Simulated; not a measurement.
Input of a run:

Contents of input.yaml:

```yaml
crystal:
  lattice:
    - [2.6523004602, 0.0, 0.0]
    - [-1.3261502301, 2.296959577, 0.0]
    - [0.0, 0.0, 4.32660441]
  atoms:
    - { symbol: Rh, position: [0.6666666667, 0.3333333333, 0.0] }
    - { symbol: Li, position: [0.0, 0.0, 0.5] }
hamiltonian:
  xc: pbesol
  pseudopotentials: { kind: paw }
kpoints:
  mp_grid: { grid: [11, 11, 6] }
scf:
  occupations: { method: fermi_dirac, width: 0.05 }
output:
  forces: true
  stress: true
  eigenvalues: true
  write_density: true
  write_potential: true
  elf: true
  volumetric_format: npy
```

Potentials or basis: built-in PAW.

Command:

```console
$ dft run input.yaml --threads 2 --pin off --max-ram 5632MiB --backend cpu --events-out ev --progress --plain --runs-dir out
```

(1) Predict the pressure.

(2) Estimate the band gap on the k mesh.

Results:

(1) -2.8 GPa.

(2) none (metal or under the smearing width).

Caveat: the PAW data sets come from PBE, with cores solved anew for the run's functional, which leaves a small shift of forces and pressure.

Run time: the PBEsol single point behind this (2 atoms in its input) took 1.7 s of wall time on 2 threads of Arm Neoverse V1, with a peak memory of 0.3 GiB. The host was shared with other jobs. The program was a development build.
